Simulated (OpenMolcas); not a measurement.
# Re⁴⁺ among point charges: CASSCF and CASPT2 levels and susceptibility, part 2 of 2

Aim: the splitting of the states of Re⁴⁺ in the field of 6 point charges, its lowest levels with spin-orbit coupling and its magnetic susceptibility.

OpenMolcas 26.06; ANO-RCC-VDZP, DKH2, active space 3 electrons in 5 orbitals (5d), orbitals: per spin and parity. Surroundings: 6 point charges of -1.7 e arranged as an octahedron (Oh), 1.87 Å from the ion.

## 5. State interaction with spin-orbit coupling

The input, a.inp:

```
&RASSI
NrOfJobIphs=2 10 40
1 2 3 4 5 6 7 8 9 10
1 2 3 4 5 6 7 8 9 10 11 12 13 14 15 16 17 18 19 20 21 22 23 24 25 26 27
28 29 30 31 32 33 34 35 36 37 38 39 40
IphNames
JOB001
JOB002
EJob
SpinOrbit
DIPRint=1.0
SOCoupling=1000.0
Subsets=2
Property=9
'ANGMOM' 1 'ANGMOM' 2 'ANGMOM' 3 'MLTPL  1' 1 'MLTPL  1' 2 'MLTPL  1' 3
'AMFI' 1 'AMFI' 2 'AMFI' 3
SOProperty=3
'ANGMOM' 1 'ANGMOM' 2 'ANGMOM' 3
```

Started as:

```sh
$ OMP_NUM_THREADS=1 MOLCAS_MEM=1689 MOLCAS_PROJECT=a pymolcas a.inp > a.log
```

Log:

```text
SPIN-FREE ENERGIES:
  (Shifted by EMIN (a.u.) =     -16684.9925797253)

 SF State       Relative EMIN(au)   Rel lowest level(eV)    D:o, cm**(-1)      L_eff

     1             0.0000000000        0.0000000000              0.0000         3.0
    11             0.0694317032        1.8893328943          15238.4975         3.9
    12             0.0694317032        1.8893328943          15238.4975         3.9
     4             0.0715211405        1.9461893776          15697.0759         3.0
     2             0.0715211405        1.9461893776          15697.0759         3.0
     3             0.0715211405        1.9461893776          15697.0759         3.0
    13             0.0727647305        1.9800291854          15970.0124         3.9
    14             0.0727647305        1.9800291854          15970.0124         3.9
    15             0.0727647305        1.9800291854          15970.0124         3.9
    16             0.1023931327        2.7862590840          22472.6951         3.6
    17             0.1023931327        2.7862590840          22472.6951         3.6
    18             0.1023931327        2.7862590840          22472.6951         3.6
     7             0.1063091603        2.8928196226          23332.1638         2.4
     5             0.1063091603        2.8928196226          23332.1638         2.4
     6             0.1063091603        2.8928196226          23332.1638         2.4
    19             0.1295924338        3.5263897707          28442.2516         4.0
    20             0.1429267828        3.8892358903          31368.8030         4.3
    21             0.1429267828        3.8892358903          31368.8030         4.3
    22             0.1429267828        3.8892358903          31368.8030         4.3
    23             0.1438247052        3.9136696052          31565.8742         4.1
    24             0.1438247052        3.9136696052          31565.8742         4.1
    25             0.1438247052        3.9136696052          31565.8742         4.1
    26             0.1513304783        4.1179120945          33213.2009         3.8
    27             0.1513304783        4.1179120945          33213.2009         3.8
    10             0.1650473736        4.4911678316          36223.7115         2.0
     8             0.1650473736        4.4911678316          36223.7115         2.0
     9             0.1650473736        4.4911678316          36223.7115         2.0
    28             0.1699392709        4.6242831389          37297.3588         3.5
    29             0.1699392709        4.6242831389          37297.3588         3.5
    30             0.1699392709        4.6242831389          37297.3588         3.5
    31             0.1957866086        5.3276250288          42970.1938         2.7
    32             0.1957866086        5.3276250288          42970.1938         2.7
    33             0.1957866086        5.3276250288          42970.1938         2.7
    34             0.2031237080        5.5272776748          44580.5009         3.0
    35             0.2164883393        5.8909478178          47513.6985         4.7
    36             0.2164883393        5.8909478178          47513.6985         4.7
    37             0.2164883393        5.8909478178          47513.6985         4.7
    38             0.2279581995        6.2030586139          50031.0418         3.6
    39             0.2279581995        6.2030586139          50031.0418         3.6
    40             0.2279581995        6.2030586139          50031.0418         3.6
Eigenvalues of complex Hamiltonian:
   -----------------------------------
  (Shifted by EMIN (a.u.) =     -16684.9925797253)

 SO State       Relative EMIN(au)   Rel lowest level(eV)    D:o, cm**(-1)     J-value

     1            -0.0146906372        0.0000000000              0.0000         2.2
     2            -0.0146906372        0.0000000000              0.0000         2.2
     3            -0.0146906372        0.0000000000              0.0000         2.2
     4            -0.0146906372        0.0000000000              0.0000         2.2
     5             0.0375999461        1.4228992589          11476.4565         2.5
     6             0.0375999461        1.4228992589          11476.4565         2.5
     7             0.0375999461        1.4228992586          11476.4565         2.6
     8             0.0375999461        1.4228992586          11476.4565         2.6
     9             0.0527470677        1.8350734357          14800.8654         2.8
    10             0.0527470677        1.8350734353          14800.8654         3.1
    11             0.0527470677        1.8350734353          14800.8654         3.1
    12             0.0527470677        1.8350734357          14800.8654         2.8
    13             0.0567144596        1.9430316676          15671.6073         2.8
    14             0.0567144596        1.9430316676          15671.6073         2.8
    15             0.0573358063        1.9599393742          15807.9771         2.3
    16             0.0573358063        1.9599393742          15807.9771         2.3
    17             0.0646406879        2.1587153272          17411.2133         3.0
    18             0.0646406879        2.1587153272          17411.2133         3.0
    19             0.0646406879        2.1587153273          17411.2133         2.8
    20             0.0646406879        2.1587153273          17411.2133         2.8
    21             0.0750961627        2.4432232924          19705.9248         2.5
    22             0.0750961627        2.4432232924          19705.9248         2.5
    23             0.0750961628        2.4432232927          19705.9248         2.5
    24             0.0750961628        2.4432232927          19705.9248         2.5
    25             0.0790809720        2.5516554771          20580.4894         2.6
    26             0.0790809720        2.5516554771          20580.4894         2.6
    27             0.0853532276        2.7223322447          21957.0903         2.6
    28             0.0853532276        2.7223322447          21957.0903         2.6
    29             0.0979451601        3.0649761850          24720.7001         3.0
    30             0.0979451601        3.0649761850          24720.7001         3.0
    31             0.0979451601        3.0649761846          24720.7001         3.0
    32             0.0979451601        3.0649761846          24720.7001         3.0
    33             0.0996888953        3.1124256370          25103.4057         2.7
    34             0.0996888953        3.1124256370          25103.4057         2.7
    35             0.1130182164        3.4751349413          28028.8536         2.7
    36             0.1130182164        3.4751349415          28028.8536         2.4
    37             0.1130182164        3.4751349413          28028.8536         2.7
    38             0.1130182164        3.4751349415          28028.8536         2.4
    39             0.1207583143        3.6857537360          29727.6087         3.0
    40             0.1207583143        3.6857537360          29727.6087         3.0
    41             0.1208443094        3.6880937814          29746.4824         3.1
Weights of the five most important spin-orbit-free states for each spin-orbit state.

 SO State  Total energy (au)           Spin-free states, spin, and weights
 -------------------------------------------------------------------------------------------------------
    1        -0.014691       1 1.5  0.8259    2 1.5  0.0405    3 1.5  0.0373    4 1.5  0.0226   18 0.5  0.0208
    2        -0.014691       1 1.5  0.8259    4 1.5  0.0458    3 1.5  0.0348   16 0.5  0.0210    2 1.5  0.0198
    3        -0.014691       1 1.5  0.8259    4 1.5  0.0413    2 1.5  0.0357    3 1.5  0.0234   18 0.5  0.0232
    4        -0.014691       1 1.5  0.8259    3 1.5  0.0384    2 1.5  0.0379    4 1.5  0.0241   17 0.5  0.0222
    5         0.037600      12 0.5  0.2990    2 1.5  0.2019    4 1.5  0.0749    3 1.5  0.0621    1 1.5  0.0587
    6         0.037600      12 0.5  0.3021    2 1.5  0.2002    4 1.5  0.0802    1 1.5  0.0587    3 1.5  0.0587
    7         0.037600      11 0.5  0.2994    3 1.5  0.1620    4 1.5  0.1523    1 1.5  0.0587   14 0.5  0.0544
    8         0.037600      11 0.5  0.3017    3 1.5  0.1692    4 1.5  0.1446    1 1.5  0.0587   14 0.5  0.0541
    9         0.052747      13 0.5  0.3265   15 0.5  0.2731   12 0.5  0.1623    7 1.5  0.0650   18 0.5  0.0348
   10         0.052747      14 0.5  0.3973   11 0.5  0.1623   15 0.5  0.1350   13 0.5  0.0701    6 1.5  0.0535
   11         0.052747      14 0.5  0.3988   11 0.5  0.1623   15 0.5  0.1285   13 0.5  0.0751    6 1.5  0.0529
   12         0.052747      13 0.5  0.3315   15 0.5  0.2667   12 0.5  0.1623    7 1.5  0.0648   18 0.5  0.0348
```

These steps: 9 s of run time, 1 thread of Arm Neoverse V2, shared host.

Spin-free states, with their symmetry labels:

```csv
state,degeneracy,E (cm-1),free-ion L (%)
4A2,1,0,F (100)
2E,2,15238,G (63)
4T2,3,15697,F (100)
2T1,3,15970,G (41)
2T2,3,22473,D (46)
4T1,3,23332,F (60)
2A1,1,28442,G (100)
2T2,3,31369,G (59)
2T1,3,31566,H (52)
2E,2,33213,D (50)
4T1,3,36224,P (60)
2T1,3,37297,H (39)
2T2,3,42970,F (58)
2A2,1,44581,F (100)
2T1,3,47514,H (68)
2T2,3,50031,D (28)
2E,2,52625,D (62)
2T1,3,56062,F (71)
2E,2,72946,D (69)
2T2,3,73310,D (83)
```

With spin-orbit coupling:

| E (cm-1) | Degeneracy | Label | 2S+1 | g |
| --- | --- | --- | --- | --- |
| 0.0 | 4 | Γ8 | 4 |  |
| 11476 | 4 | Γ8 | 2 |  |
| 14801 | 4 | Γ8 | 2 |  |
| 15672 | 2 | Γ6 | 2 | 1.19 1.19 1.19 |
| 15808 | 2 | Γ7 | 4 | 1.16 1.16 1.16 |
| 17411 | 4 | Γ8 | 4 |  |
| 19706 | 4 | Γ8 | 4 |  |
| 20580 | 2 | Γ6 | 4 | 1.25 1.25 1.25 |
| 21957 | 2 | Γ7 | 4 | 0.26 0.26 0.26 |
| 24721 | 4 | Γ8 | 2 |  |
| 25103 | 2 | Γ6 | 4 | 3.27 3.27 3.27 |
| 28029 | 4 | Γ8 | 4 |  |
| 29728 | 2 | Γ7 | 2 | 1.84 1.84 1.84 |
| 29746 | 4 | Γ8 | 4 |  |
| 30881 | 2 | Γ6 | 2 | 1.10 1.10 1.10 |
| 32078 | 4 | Γ8 | 2 |  |
| 33325 | 2 | Γ7 | 2 | 0.44 0.44 0.44 |
| 33826 | 4 | Γ8 | 2 |  |
| 34286 | 2 | Γ6 | 2 | 1.33 1.33 1.33 |
| 36865 | 4 | Γ8 | 2 |  |
| 38312 | 2 | Γ6 | 2 | 2.13 2.13 2.13 |
| 39333 | 2 | Γ7 | 4 | 2.11 2.11 2.11 |
| 39480 | 4 | Γ8 | 2 |  |
| 41449 | 4 | Γ8 | 4 |  |

Principal g values are given for doublets only; a zero marks a field direction without first-order Zeeman splitting.

Powder χT (cm³ K/mol): 0.68 at 2 K, 0.68 at 5 K, 0.68 at 10 K, 0.68 at 20 K, 0.69 at 50 K, 0.69 at 100 K, 0.70 at 150 K, 0.70 at 200 K, 0.71 at 250 K, 0.72 at 300 K.

A ligand-field fit to the states below 45000 cm-1 gives 10Dq = 15971 cm-1, B = 808 cm-1 and C = 3204 cm-1 (C/B = 3.97), with a deviation of 164 cm-1.

Orbitals of the lowest block (energies include the constant potential of the surroundings):

```csv
shell,space,energy (hartree),mean occupation,⟨r²⟩ (bohr²)
1s,inactive,-2641.6782,2.000,0.000416
2s,inactive,-462.5852,2.000,0.00679
2p,inactive,-405.2332,6.000,0.00563
3s,inactive,-108.4945,2.000,0.0443
3p,inactive,-91.1676,6.000,0.0450
3d,inactive,-70.6630,10.000,0.0377
4s,inactive,-22.9001,2.000,0.220
4p,inactive,-17.0828,6.000,0.248
4d,inactive,-9.4734,10.000,0.290
4f,inactive,-1.0017,14.000,0.403
5s,inactive,-2.4589,2.000,1.22
5p,inactive,-0.8451,6.000,1.60
5d,RAS2,,3.000,3.14
```

## 6. CASPT2: IPEA 0.25, imaginary shift 0.1 (closed shells correlated: 5s 5p)

The input, a.inp:

```
>>> COPY JOB001 $Project.JobIph
&CASPT2
Multistate=10 1 2 3 4 5 6 7 8 9 10
NoMult
Frozen=14 16
IPEA=0.25
Imaginary=0.1
MaxIter=60
WThr=0.0 0.3 0.05
PrWF=0.5
NoMix
>>> COPY JOB002 $Project.JobIph
&CASPT2
Multistate=40 1 2 3 4 5 6 7 8 9 10 11 12 13 14 15 16 17 18 19 20 21 22
23 24 25 26 27 28 29 30 31 32 33 34 35 36 37 38 39 40
NoMult
Frozen=14 16
IPEA=0.25
Imaginary=0.1
MaxIter=60
WThr=0.0 0.3 0.05
PrWF=0.5
NoMix
```

Log:

```text
Orbital specifications:
      -----------------------

      Symmetry species                           1   2
                                                ag  au
      Frozen orbitals                           14  16
      Inactive orbitals                          1   3
      Active orbitals                            5   0
      Secondary orbitals                        16  13
      Deleted orbitals                           0   0
      Number of basis functions                 36  32
Type of calculation                        SS-CASPT2
      Fock operator                              state-specific
      IPEA shift                                 0.25
      Real shift                                 0.00
      Imaginary shift                            0.10
      The input orbitals will be transformed to quasi-canonical
Reference energy:      -16684.9925797253
      E2 (Non-variational):      -0.1769758715
      Shift correction:          -0.0000619901
      E2 (Variational):          -0.1770378616
      Total energy:          -16685.1696175869
      Residual norm:              0.0000007881
      Reference weight:           0.97027
      Contributions to the CASPT2 correlation energy
      Active & Virtual Only:         -0.0097356053
      One Inactive Excited:          -0.0738328322
      Two Inactive Excited:          -0.0934074340
Reference energy:      -16684.9210585848
      E2 (Non-variational):      -0.1762271841
      Shift correction:          -0.0000599361
      E2 (Variational):          -0.1762871202
      Total energy:          -16685.0973457050
      Residual norm:              0.0000000668
      Reference weight:           0.97053
      Contributions to the CASPT2 correlation energy
      Active & Virtual Only:         -0.0094132654
      One Inactive Excited:          -0.0744892363
      Two Inactive Excited:          -0.0923246824
::    CASPT2 Root  1     Total energy: -16685.16961759
::    CASPT2 Root  2     Total energy: -16685.09734570
::    CASPT2 Root  3     Total energy: -16685.09717077
::    CASPT2 Root  4     Total energy: -16685.09748625
::    CASPT2 Root  5     Total energy: -16685.06521159
::    CASPT2 Root  6     Total energy: -16685.06523134
::    CASPT2 Root  7     Total energy: -16685.06520789
::    CASPT2 Root  8     Total energy: -16685.00670847
::    CASPT2 Root  9     Total energy: -16685.00665877
::    CASPT2 Root 10     Total energy: -16685.00666967
Orbital specifications:
      -----------------------

      Symmetry species                           1   2
                                                ag  au
      Frozen orbitals                           14  16
      Inactive orbitals                          1   3
      Active orbitals                            5   0
      Secondary orbitals                        16  13
      Deleted orbitals                           0   0
      Number of basis functions                 36  32
Type of calculation                        SS-CASPT2
      Fock operator                              state-specific
      IPEA shift                                 0.25
      Real shift                                 0.00
      Imaginary shift                            0.10
      The input orbitals will be transformed to quasi-canonical
Reference energy:      -16684.9231480221
      E2 (Non-variational):      -0.1834255558
      Shift correction:          -0.0001045782
      E2 (Variational):          -0.1835301340
      Total energy:          -16685.1066781560
      Residual norm:              0.0000005873
      Reference weight:           0.96673
      Contributions to the CASPT2 correlation energy
      Active & Virtual Only:         -0.0140902333
      One Inactive Excited:          -0.0745702333
      Two Inactive Excited:          -0.0947650892
Reference energy:      -16684.9231480221
      E2 (Non-variational):      -0.1831772844
      Shift correction:          -0.0001081329
      E2 (Variational):          -0.1832854173
      Total energy:          -16685.1064334393
      Residual norm:              0.0000007558
      Reference weight:           0.96670
      Contributions to the CASPT2 correlation energy
      Active & Virtual Only:         -0.0141279352
      One Inactive Excited:          -0.0742841874
      Two Inactive Excited:          -0.0947651618
::    CASPT2 Root  1     Total energy: -16685.10667816
::    CASPT2 Root  2     Total energy: -16685.10643344
::    CASPT2 Root  3     Total energy: -16685.10390217
::    CASPT2 Root  4     Total energy: -16685.10392098
::    CASPT2 Root  5     Total energy: -16685.10378836
::    CASPT2 Root  6     Total energy: -16685.07647290
::    CASPT2 Root  7     Total energy: -16685.07646396
::    CASPT2 Root  8     Total energy: -16685.07647076
::    CASPT2 Root  9     Total energy: -16685.04546413
::    CASPT2 Root 10     Total energy: -16685.03109141
::    CASPT2 Root 11     Total energy: -16685.03110947
::    CASPT2 Root 12     Total energy: -16685.03047572
::    CASPT2 Root 13     Total energy: -16685.03121605
::    CASPT2 Root 14     Total energy: -16685.03102795
::    CASPT2 Root 15     Total energy: -16685.03095542
::    CASPT2 Root 16     Total energy: -16685.02548988
::    CASPT2 Root 17     Total energy: -16685.02546005
::    CASPT2 Root 18     Total energy: -16685.00917285
::    CASPT2 Root 19     Total energy: -16685.00922863
::    CASPT2 Root 20     Total energy: -16685.00920496
::    CASPT2 Root 21     Total energy: -16684.98581915
::    CASPT2 Root 22     Total energy: -16684.98585215
::    CASPT2 Root 23     Total energy: -16684.98582890
::    CASPT2 Root 24     Total energy: -16684.97962897
::    CASPT2 Root 25     Total energy: -16684.95454836
::    CASPT2 Root 26     Total energy: -16684.95457542
::    CASPT2 Root 27     Total energy: -16684.95456682
::    CASPT2 Root 28     Total energy: -16684.94675232
::    CASPT2 Root 29     Total energy: -16684.94686436
::    CASPT2 Root 30     Total energy: -16684.94685311
```

This run: 4.5 s of run time, 1 thread of Arm Neoverse V2, shared host.

SS-CASPT2: lowest energy less the reference's lowest, -0.1770 hartree; reference weights 0.961 to 0.971.

States without spin-orbit coupling:

```csv
state,degeneracy,E (cm-1),free-ion L (%)
4A2,1,0,F (100)
2E,2,13840,G (63)
2T1,3,14430,G (41)
4T2,3,15864,F (100)
2T2,3,20444,D (46)
4T1,3,22913,F (60)
2A1,1,27249,G (100)
2T1,3,30408,H (52)
2T2,3,30447,G (59)
2E,2,31636,D (50)
2T1,3,35207,H (39)
4T1,3,35761,P (60)
2T2,3,40336,F (58)
2A2,1,41698,F (100)
2T1,3,47199,H (68)
2T2,3,48898,D (28)
2E,2,49946,D (62)
2T1,3,53539,F (71)
2T2,3,69827,D (83)
2E,2,70696,D (69)
```

With spin-orbit coupling:

| E (cm-1) | Degeneracy | Label | 2S+1 | g |
| --- | --- | --- | --- | --- |
| 0 | 4 | Γ8 | 4 |  |
| 10770 | 4 | Γ8 | 2 |  |
| 13560 | 4 | Γ8 | 2 |  |
| 14780 | 2 | Γ6 | 2 | 0.86 0.86 0.86 |
| 15890 | 2 | Γ7 | 4 | 0.82 0.82 0.82 |
| 17460 | 4 | Γ8 | 4 |  |
| 19170 | 4 | Γ8 | 4 |  |
| 20350 | 2 | Γ6 | 4 | 1.60 1.60 1.60 |
| 21120 | 2 | Γ7 | 4 | 0.50 0.50 0.50 |
| 23710 | 4 | Γ8 | 2 |  |
| 24500 | 2 | Γ6 | 4 | 3.30 3.30 3.30 |
| 27250 | 4 | Γ8 | 4 |  |
| 28410 | 2 | Γ7 | 2 | 1.78 1.78 1.78 |
| 29010 | 4 | Γ8 | 4 |  |
| 30010 | 2 | Γ6 | 2 | 0.91 0.91 0.91 |
| 31210 | 4 | Γ8 | 2 |  |
| 32530 | 2 | Γ7 | 2 | 0.48 0.48 0.48 |
| 33000 | 4 | Γ8 | 2 |  |
| 33370 | 2 | Γ6 | 2 | 1.45 1.45 1.45 |
| 35900 | 4 | Γ8 | 2 |  |
| 36820 | 2 | Γ6 | 2 | 1.90 1.90 1.90 |
| 38220 | 4 | Γ8 | 2 |  |
| 38630 | 2 | Γ7 | 4 | 2.06 2.06 2.06 |
| 40440 | 4 | Γ8 | 4 |  |

Powder χT (cm³ K/mol): 0.66 at 2 K, 0.66 at 5 K, 0.66 at 10 K, 0.66 at 20 K, 0.66 at 50 K, 0.67 at 100 K, 0.67 at 150 K, 0.68 at 200 K, 0.69 at 250 K, 0.69 at 300 K.

A ligand-field fit to the states below 45000 cm-1 gives 10Dq = 16229 cm-1, B = 706 cm-1 and C = 2949 cm-1 (C/B = 4.18), with a deviation of 231 cm-1.

## 7. The methods side by side

A. CASSCF
B. SS-CASPT2, IPEA 0.25, imaginary shift 0.1 (closed shells correlated: 5s 5p)

```csv
method,ground state,first state of that spin (cm-1),first gap with spin-orbit (cm-1),χT at 300 K
A,4A2,4T2 15700,11476.5,0.72
B,4A2,4T2 15860,10765.3,0.69
```

## 8. Results

What follows sums up all 2 parts.

```
                                            quantity                                                                        value
                                              method  SS-CASPT2, IPEA 0.25, imaginary shift 0.1 (closed shells correlated: 5s 5p)
                              spin-free ground state                                              4A2, 1-fold in its orbital part
first state of the same spin within the active space                                                            4T2 at 15900 cm⁻¹
                                        lowest level                                                                    4-fold Γ8
                                          next level                                                                 10765.3 cm⁻¹
                                         χT at 300 K                                                               0.69 cm³ K/mol
                           effective moment at 300 K                                                                      2.35 μB
```

Cost by method:

```csv
method,time of its own steps,time with the reference
A. CASSCF,9 s,9 s
"B. SS-CASPT2, IPEA 0.25, imaginary shift 0.1, +5s 5p",4.5 s,13 s
```

Times are of one thread on a shared host.

What this shows: The spin-free ground state (4A2) comes to 100 % from free-ion F terms and keeps the highest spin of the shell. χT at 300 K is 0.69, against 1.88 cm³ K/mol for the spin alone, so spin-orbit coupling lowers it. A ligand-field fit to the states below 45000 cm-1 gives 10Dq = 16229 cm-1, B = 706 cm-1 and C = 2949 cm-1 (C/B = 4.18), with a deviation of 231 cm-1. CASPT2 does not keep the components of a term degenerate, and the means are used. The field of point charges can differ much from that of real complexes. Point charges carry no covalency, so the field is a model and not that of real ligands.
